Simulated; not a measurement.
**Ga³⁺ in [Ar] 3d10: an all-electron calculation**

What are the levels of the gallium ion Ga3+, how large are its shells, and how does its energy divide?

Program: a radial shooting solver on a logarithmic mesh, Libxc functionals. Level of theory: Dirac Kohn-Sham, exchange-only PBE, spin-unpolarised, spherical densities, finite nucleus. These are calculated values, not measurements, unless marked.

**Experimental background.**

NIST reports: ionisation energy of Ga³⁺ 63.241 ± 0.009 eV.

How close the calculation comes is told below.

### 1 What is computed

* element: gallium (Z = 31)
* charge: +3
* electrons: 28
* configuration: [Ar] 3d10
* nuclear rms radius: 3.9973 fm

Outer shells as boxes (Hund's rule):

Ga³⁺
```
[Ar] core
3d [↑↓][↑↓][↑↓][↑↓][↑↓]
```

In the logs a row gives level, spin channel, occupation and eigenvalue; Etot, Ekin, Encl (electron-nucleus), Eh (Hartree) and Exc are energies, all in hartree; err is the last residual, it the number of iterations.

### 2 The run

Settings of this run:

```text
Z 31
configuration [Ar] 3d10
relativity Dirac
functional pbe,
spin unpolarised
j_filling energy
nucleus finite rms 3.9973 fm
c 137.035999084
```

Standard output:

```text
1s1/2   1   2.0000        -377.08702596
2s1/2   1   2.0000         -47.56078867
2p1/2   1   2.0000         -42.24497235
2p3/2   1   4.0000         -41.22801407
3s1/2   1   2.0000          -6.62635133
3p1/2   1   2.0000          -4.90808606
3p3/2   1   4.0000          -4.77471762
3d3/2   1   4.0000          -1.89348133
3d5/2   1   6.0000          -1.87620640
Etot -1940.4915785434857
Ekin 1980.3172847056755
Encl -4650.25882453445
Eh 802.8221548209501
Exc -73.37219353566196
err 3.1421027688380344e-09
it 16
```

### 3 Shells

Sizes of the orbitals, from the radial functions (bohr):

```
level  occupation  energy (eV)      <r>  outermost maximum (interpolated)  90 % within  nodes
1s1/2           2     -10261.1  0.04860                            0.0318       0.0868      0
2s1/2           2      -1294.2   0.2176                             0.182        0.337      1
2p1/2           2      -1149.5   0.1883                             0.144        0.308      0
2p3/2           4      -1121.9   0.1918                             0.147        0.313      0
3s1/2           2      -180.31   0.6518                             0.565        0.977      2
3p1/2           2      -133.56   0.6716                             0.561         1.04      1
3p3/2           4      -129.93   0.6823                             0.570         1.05      1
3d3/2           4      -51.524   0.7876                             0.531         1.35      0
3d5/2           6      -51.054   0.7930                             0.534         1.36      0
```

The radial density on a logarithmic grid:

```
r (bohr)  4πr²ρ (e/bohr)
 0.00162          0.7248
 0.00233           1.399
 0.00334           2.650
 0.00474           4.821
 0.00680           8.559
 0.00974           14.38
  0.0140           22.35
  0.0199           30.95
  0.0285           37.22
  0.0408           37.19
  0.0585           32.15
  0.0831           31.38
   0.119           39.82
   0.171           42.94
   0.245           29.50
   0.348           21.11
   0.499           26.20
   0.715           22.00
    1.03           9.609
    1.46           2.527
    2.09          0.3904
    2.99         0.02616
```

Radial Coulomb (F) and exchange (G) integrals, eV:

```
integral        shells   value
      F0  3d5/2, 3d5/2  31.860
      F2  3d5/2, 3d5/2  14.708
      F4  3d5/2, 3d5/2   9.143
      F0  3d5/2, 3d3/2  31.967
      F2  3d5/2, 3d3/2  14.757
      F4  3d5/2, 3d3/2   9.174
      G0  3d5/2, 3d3/2  31.917
      G2  3d5/2, 3d3/2  14.738
      G4  3d5/2, 3d3/2   9.163
      F0  3d5/2, 3p3/2  33.718
```

X-ray form factor f at sin θ/λ (1/Å): 0.05: 27.77, 0.15: 26.05, 0.25: 23.19, 0.4: 18.34, 0.6: 12.99, 1: 7.73, 1.5: 5.62.

### 4 Results

```
                        quantity                    value
                    total energy      -1940.49158 hartree
exchange-correlation share of it                   3.78 %
                            −T/E                   1.0205
          highest occupied level        3d5/2, -51.054 eV
    most extended occupied level  3d5/2, <r> = 0.793 bohr
 radius at density 0.001 e/bohr³                2.61 bohr
    maxima of the radial density                        3
         ionisation energy, NIST          63.24 (exp.) eV
```

The radial density shows 3 maxima for 3 occupied principal shells. −T/E is 1.021: with relativity the kinetic term as defined here no longer equals −E. The top level binds by 51.054 eV, 81 % of the NIST ionisation energy of 63.24 eV; the potential of a semilocal functional falls off too fast, so its top eigenvalue is too shallow. 

Time and hardware: the run behind this took 0.08 s of wall time on one thread (processor not recorded).
